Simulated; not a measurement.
The system is Cu3O2.

```
Cu O
1.0
    -2.02298    2.02298    3.67362
     2.02298   -2.02298    3.67362
     2.02298    2.02298   -3.67362
Cu O
3 2
Direct
  0.00000 0.00000 0.00000
  0.75000 0.25000 0.50000
  0.25000 0.75000 0.50000
  0.50000 0.00000 0.50000
  0.00000 0.50000 0.50000
```

The cell comes from a database or a generator and needn't be the stable form of this composition.

| Item | Value |
| --- | --- |
| Program | unnamed code |
| Task | relaxation of cell and atoms |
| Functional | r2SCAN |
| Potentials or basis | built-in PAW |
| Cutoff | 500 eV (not typed: the program's choice for these potentials) |
| k mesh | 9 × 9 × 9 |
| Occupations | fermi-dirac, width 0.05 eV |
| Spin | no spin polarisation |

At the start: volume 12.03 Å³/atom.

**Question.** How do energy, volume and symmetry change on relaxing?

**Answer.** It ends after 5 steps and the volume is 11.59 Å³/atom (-3.6 %); space group I4/mmm (No. 139, to 0.05 Å).

The path:
```csv
step,energy change (eV),largest force (eV/Å),volume (Å³)
1,0.0000,0.0000,60.14
2,-0.0227,0.0000,59.11
3,-0.0324,0.0000,57.88
4,-0.0324,0.0000,57.96
5,-0.0306,0.0000,57.96
```

Final structure:
```cif
data_structure
_symmetry_space_group_name_H-M 'P 1'
_symmetry_Int_Tables_number 1
_cell_length_a 4.6065
_cell_length_b 4.6065
_cell_length_c 4.6065
_cell_angle_alpha 128.680
_cell_angle_beta 128.680
_cell_angle_gamma 75.527
_cell_volume 57.96
loop_
_atom_site_label
_atom_site_type_symbol
_atom_site_fract_x
_atom_site_fract_y
_atom_site_fract_z
_atom_site_occupancy
Cu1 Cu 0.00000 0.00000 0.00000 1
Cu2 Cu 0.75000 0.25000 0.50000 1
Cu3 Cu 0.25000 0.75000 0.50000 1
O1 O 0.50000 0.00000 0.50000 1
O2 O 0.00000 0.50000 0.50000 1
```

Caveat: the plane-wave basis is chosen anew once the cell has moved, so the energies of steps on either side of that aren't comparable; an odd number of electrons without spin polarisation forces a metal; a magnetic or distorted state may lie lower; the run has no spin polarisation; the PAW data sets come from PBE, with cores solved anew for the run's functional, which leaves a small shift of forces and pressure.

Time and hardware: the r2SCAN cell relaxation behind this (5 atoms in its input) took 81 s of wall time on 2 threads of Arm Neoverse V1, with a peak memory of 0.68 GiB. Launch command: `dft run input.yaml --threads 2 --pin off --max-ram 5632MiB --backend cpu --events-out ev --progress --plain --runs-dir out`. The host was shared, and the program was a development build.
